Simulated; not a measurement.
# ZnSe (Stilleite): band edges up the ladder, part 2 of 2

The task, for ZnSe (Stilleite): read the levels at named points of the zone under several functionals.

DFT PBE, scalar-relativistic, plane waves, PAW. The steps go on from the part before. Steps at another level of theory say so in their titles or inputs.

## Step 5: The run at PBE, spin-orbit coupling

Input file input.yaml:

```yaml
crystal:
  lattice:
    - [0.0, 2.8659201916, 2.8659201916]
    - [2.8659201916, 0.0, 2.8659201916]
    - [2.8659201916, 2.8659201916, 0.0]
  atoms:
    - { symbol: Zn, position: [0.0, 0.0, 0.0] }
    - { symbol: Se, position: [0.25, 0.25, 0.25] }
basis:
  ecutwfc: 420
kpoints:
  mp_grid: { grid: [8, 8, 8] }
  band_path:
    path:
      - [0.0, 0.0, 0.0]
      - [-0.5, -0.5, 0.0]
      - [-0.375, -0.375, 0.25]
      - [-0.375, 0.0, 0.375]
      - [0.0, 0.0, 0.5]
      - [-0.5, -0.25, 0.25]
    npoints: 1
hamiltonian:
  xc: pbe
scf:
  occupations: { method: gaussian, width: 0.02 }
  n_extra_bands: 8
output:
  eigenvalues: true
magnetization:
  noncollinear: true
  spin_orbit: true
```

On the command line:

```bash
dft run input.yaml --threads 1 --pin off --max-ram 2560MiB --backend cpu --events-out ev --progress --plain --runs-dir out
```

The log of the run:

```text
Warning: RAYON_NUM_THREADS=1 ignored (pool sized by the plan → 1); use --threads N
scf.n_extra_bands = 8 over 28 filled bands (N_el = 28.0): the run solves 36 bands
Engine: dft, x86_64-unknown-linux-gnu
Pseudopotentials: kind: paw_fr
Pseudopotential: Zn, paw_fr, valence charge 12, recommended cutoff 420 eV (normal), Zn.paw#standard-fr
Pseudopotential: Se, paw_fr, valence charge 16, recommended cutoff 420 eV (normal), Se.paw#standard-fr
Functional definition: PBE
  parameter kappa = 0.804
  parameter beta = 0.06672455060314922
  exchange = pbe_x(kappa = kappa, mu = beta*pi^2/3)
  correlation = pbe_c(beta = beta)
non-collinear run that drives no moment, with spin-orbit: no starting moment large enough to seed its density (crystal.atoms[].spin), no starting occupations that ask for one, no magnetisation constraint and no magnetic field, so the semilocal B_xc is pinned to zero
Crystal: 2 atoms, lattice volume = 47.078 Å³
Basis set: ecut = 420 eV, 941 PW (Γ)
Bands: 36, of which v1, the nominal top of the filled ones, is band 28 counted from 1 (27 counted from 0)
Symmetry: 24 space group operations + 24 with time reversal
Magnetic group: BNS 216.75 (UNI 1577), of the structure as read, at distance tolerance 3.6e-5 Å
k-points: 29 of 512 (time reversal used)
Projection manifold: j_resolved (fully-relativistic pseudo-atomic orbitals)
Non-local potential: Zn, projectors of the file, l = 0: 2, l = 1: 4, l = 2: 6, l = 3: 2
Non-local potential: Se, projectors of the file, l = 0: 2, l = 1: 4, l = 2: 6, l = 3: 2
PAW form: soft (Blöchl's): semilocal exchange-correlation on the pseudo side does not see the compensation charge
PAW one-centre angular grid: Zn, 590 points (default); XC on 64 Gauss nodes
PAW one-centre angular grid: Se, 590 points (default); XC on 96 Gauss nodes
Initial density: superposition of atomic densities (chi_scale 0.1, normalization cell, long waves kept (reshape's long-wave potential 0.00 eV rms))
Initial wavefunctions: pseudopotential atomic-orbital guess
Functional: x = pbe(κ = 0.804, μ = 0.2195149727645171), c = pbe(β = 0.06672455060314922)
SCF iter   1: F=—  HF=-8790.101900 eV  |F-HF|=—  |Δ(HF+E_count)|=         —  Δρ=5.59e-2  dr2=9.32e-1  dr2_m=0.00e0 (ungated)  ethr=3.10e-3  |M|=0.00e0 ∫|m|=0.00e0 μB  |m|>n=0.0e0 m-floor=0.0e0 τ_xc=0.0e0  β_m=0.30  ⟨swp⟩=9.6  Hψ=6945  notcnv=0
preconditioner: auto → none  [insulator: Δε(μ)=0.911 eV  Ē_g=12.704 eV  σ=0.020 eV  W_gap=1.00  n_scr=14 (ndim 8)  ℏωp=23.0 eV  f_vac=0.072  D(μ)=0.00/eV (n_scr^D=0)  ε∞_Penn≈4.3]
SCF iter   2: F=—  HF=-8789.820189 eV  |F-HF|=—  |Δ(HF+E_count)|=   2.82e-1  Δρ=2.26e-2  dr2=1.35e-1  dr2_m=0.00e0 (ungated)  ethr=3.10e-3  |M|=0.00e0 ∫|m|=0.00e0 μB  |m|>n=0.0e0 m-floor=0.0e0 τ_xc=0.0e0  β_m=0.35  ⟨swp⟩=2.0  Hψ=1872  notcnv=0  defer=100
SCF iter   3: F=—  HF=-8789.777350 eV  |F-HF|=—  |Δ(HF+E_count)|=   4.28e-2  Δρ=1.21e-2  dr2=3.74e-2  dr2_m=0.00e0 (ungated)  ethr=4.81e-4  |M|=0.00e0 ∫|m|=0.00e0 μB  |m|>n=0.0e0 m-floor=0.0e0 τ_xc=0.0e0  β_m=0.50  ⟨swp⟩=2.0  Hψ=1396  notcnv=0  defer=100
SCF iter   4: F=—  HF=-8789.767013 eV  |F-HF|=—  |Δ(HF+E_count)|=   1.03e-2  Δρ=1.64e-3  dr2=8.69e-4  dr2_m=0.00e0 (ungated)  ethr=1.33e-4  |M|=0.00e0 ∫|m|=0.00e0 μB  |m|>n=0.0e0 m-floor=0.0e0 τ_xc=0.0e0  β_m=0.62  ⟨swp⟩=2.0  Hψ=1554  notcnv=0  defer=100
SCF iter   5: F=—  HF=-8789.767443 eV  |F-HF|=—  |Δ(HF+E_count)|=   4.29e-4  Δρ=3.58e-4  dr2=6.49e-5  dr2_m=0.00e0 (ungated)  ethr=3.10e-6  |M|=0.00e0 ∫|m|=0.00e0 μB  |m|>n=0.0e0 m-floor=0.0e0 τ_xc=0.0e0  β_m=0.66  ⟨swp⟩=2.0  Hψ=1918  notcnv=0  defer=100
SCF iter   6: F=—  HF=-8789.767475 eV  |F-HF|=—  |Δ(HF+E_count)|=   3.28e-5  Δρ=7.34e-5  dr2=1.66e-6  dr2_m=0.00e0 (ungated)  ethr=2.32e-7  |M|=0.00e0 ∫|m|=0.00e0 μB  |m|>n=0.0e0 m-floor=0.0e0 τ_xc=0.0e0  β_m=0.66  ⟨swp⟩=2.0  Hψ=1756  notcnv=0  defer=100
SCF iter   7: F=-8789.767475 eV  HF=-8789.767475 eV  |F-HF|=1.17e-8  |Δ(HF+E_count)|=   3.18e-7  Δρ=1.58e-5  dr2=9.36e-8  dr2_m=0.00e0 (ungated)  ethr=3.57e-10  |M|=0.00e0 ∫|m|=0.00e0 μB  |m|>n=0.0e0 m-floor=0.0e0 τ_xc=0.0e0  ⟨swp⟩=7.1  Hψ=4445  notcnv=0
SCF 1 converged in 7 iterations: F = -8789.767475 eV  dr2 = 9.36e-8
NSCF: frozen V_eff on 6 k-points
SCF converged after 7 iterations
Magnetization: |M| = 0.0000 μB,  M = (+0.0000, +0.0000, +0.0000) μB
Absolute magnetization: 0.0000 μB (∫|m|)
  site 0: m = (+0.0000, +0.0000, +0.0000) μB, |m| = 0.0000 μB  (R = 1.02 Å)
  site 1: m = (+0.0000, +0.0000, +0.0000) μB, |m| = 0.0000 μB  (R = 1.02 Å)
Free energy (F): -8789.767475 eV
Harris-Foulkes:  -8789.767475 eV  (|F-HF|=1.17e-8)
Internal energy: -8789.767475 eV  (E = F + TS)
E sigma→0 (E₀):  -8789.767475 eV
Fermi energy:    6.963838 eV
--- Per-component energies (eV) ---
  E_band       = -391.514817
  E_kinetic    = 249.432970
  E_local      = -4441.552465  (includes V_loc(G=0)·N_el)
  E_nonlocal   = 18.976146
  E_hartree    = 2055.247612
  E_xc         = -241.057754
  E_vxc        = -149.691448  (∫ρ·V_xc dr)
  E_paw        = -3740.365542  (= ΣΔE_a)
  E_vpaw       = -179.162867  (= ΣTr[D̂ρ^β])
  E_aug_tail   = -0.000935  (compensation charges beyond the density's cutoff)
  E_ewald      = -2690.447507
  E_smearing   = -0.000000  (= −TS)
  E_closure    = -0.000000  (closes the sum)
  Σ components = -8789.767475   (vs F -8789.767475, Δ=0.00e0)
--- Band table (eV; the first three rows and the last of 29) ---
  k-point 0: bands = ["-40.9827", "-40.9827", "-40.9827", "-40.9827", "-40.0908", "-40.0908", "-40.0884", "-40.0884", "-40.0884", "-40.0884", "-6.7244", "-6.7244", "-0.2176", "-0.2176", "-0.2176", "-0.2176", "0.0100", "0.0100", "0.2995", "0.2995", "0.2995", "0.2995", "6.0677", "6.0677", "6.4487", "6.4487", "6.4487", "6.4487", "7.4787", "7.4787", "12.0451", "12.0451", "12.1892", "12.1892", "12.1892", "12.1892"]
  k-point 1: bands = ["-40.9827", "-40.9827", "-40.9827", "-40.9827", "-40.0908", "-40.0908", "-40.0884", "-40.0884", "-40.0884", "-40.0884", "-6.6302", "-6.6302", "-0.2215", "-0.2031", "-0.2031", "-0.1976", "0.0230", "0.0230", "0.2910", "0.2937", "0.2937", "0.3197", "5.0106", "5.0106", "6.0671", "6.0671", "6.2987", "6.3079", "8.4758", "8.4758", "12.0521", "12.0521", "12.3395", "12.3395", "12.4327", "12.4349"]
  k-point 2: bands = ["-40.9827", "-40.9827", "-40.9827", "-40.9827", "-40.0908", "-40.0908", "-40.0885", "-40.0885", "-40.0884", "-40.0884", "-6.3865", "-6.3865", "-0.2105", "-0.1759", "-0.1453", "-0.1453", "0.0632", "0.0632", "0.2862", "0.2862", "0.3027", "0.3444", "3.3599", "3.3599", "5.7552", "5.7552", "5.9856", "5.9982", "8.9827", "8.9827", "12.7027", "12.7027", "12.7951", "12.7951", "12.7975", "12.7998"]
  k-point 28: bands = ["-40.9827", "-40.9826", "-40.9826", "-40.9826", "-40.0907", "-40.0906", "-40.0884", "-40.0884", "-40.0883", "-40.0883", "-5.7403", "-5.7380", "-0.1332", "-0.0740", "-0.0319", "0.1251", "0.1329", "0.2608", "0.3044", "0.3526", "0.5343", "0.6098", "1.7426", "1.8577", "3.5856", "3.7643", "3.8305", "3.8461", "11.5933", "11.8033", "11.8037", "11.8433", "13.1776", "13.2536", "14.0278", "14.0514"]
```

Wall time 6.3 s (1 thread of Intel Xeon 6975P-C (Granite Rapids), shared host); peak memory 0.48 GiB.

Levels at named points, in eV from the top of the last band filled by count:

```tsv
point	band 26	band 27	band 28	band 29	band 30	band 31
Γ	0.00	0.00	0.00	1.03	1.03	5.60
X	-2.28	-2.11	-2.11	2.94	2.94	3.34
U	-3.00	-1.82	-1.82	3.48	3.49	5.34
K	-3.00	-1.82	-1.82	3.48	3.49	5.34
L	-1.06	-0.83	-0.83	2.36	2.36	6.24
W	-2.68	-2.62	-2.60	5.14	5.35	5.35
```

## Step 6: All levels side by side

```tsv
level	k mesh	gap (eV)	least direct gap (eV)	top at	bottom at	CPU time (s)
PBE	8×8×8	1.15	1.15	Γ	Γ	1.4
r2SCAN	8×8×8	1.72	1.72	Γ	Γ	3.9
PBE, spin-orbit coupling	8×8×8	1.03	1.03	Γ	Γ	6.2
```

Gaps are by band count over the mesh and the named points; a gap of 0 means that the bands overlap or touch.

## Step 7: What came out

What follows sums up all 2 parts.

```
                     quantity            value
                     gap, PBE  1.15 eV, direct
                  gap, r2SCAN  1.72 eV, direct
gap, PBE, spin-orbit coupling  1.03 eV, direct
```

What this shows: The gap runs from 1.03 eV (PBE, spin-orbit coupling) to 1.72 eV (r2SCAN). PBE, spin-orbit coupling took about 4.4 times the CPU time of PBE, on unlike meshes where the table says so. A measured gap of ZnSe is 2.695 eV (an exciton energy, a little under the gap; 300 K; “Alloy Disordering Effects on the Thermal Conductivity and Energy Gap Temperature Dependence of Cd1−xZnxSe Ternary Crystals Grown by the Bridgman Method”, 2023, pmc:10253836); the calculated 1.72 eV misses it by -0.98 eV. That is r2SCAN, the nearest rung, at the geometry relaxed with PBE, without temperature or excitons.

These are semilocal Kohn-Sham gaps, which aren't the measured quantity. Such gaps usually fall short of the measured ones.
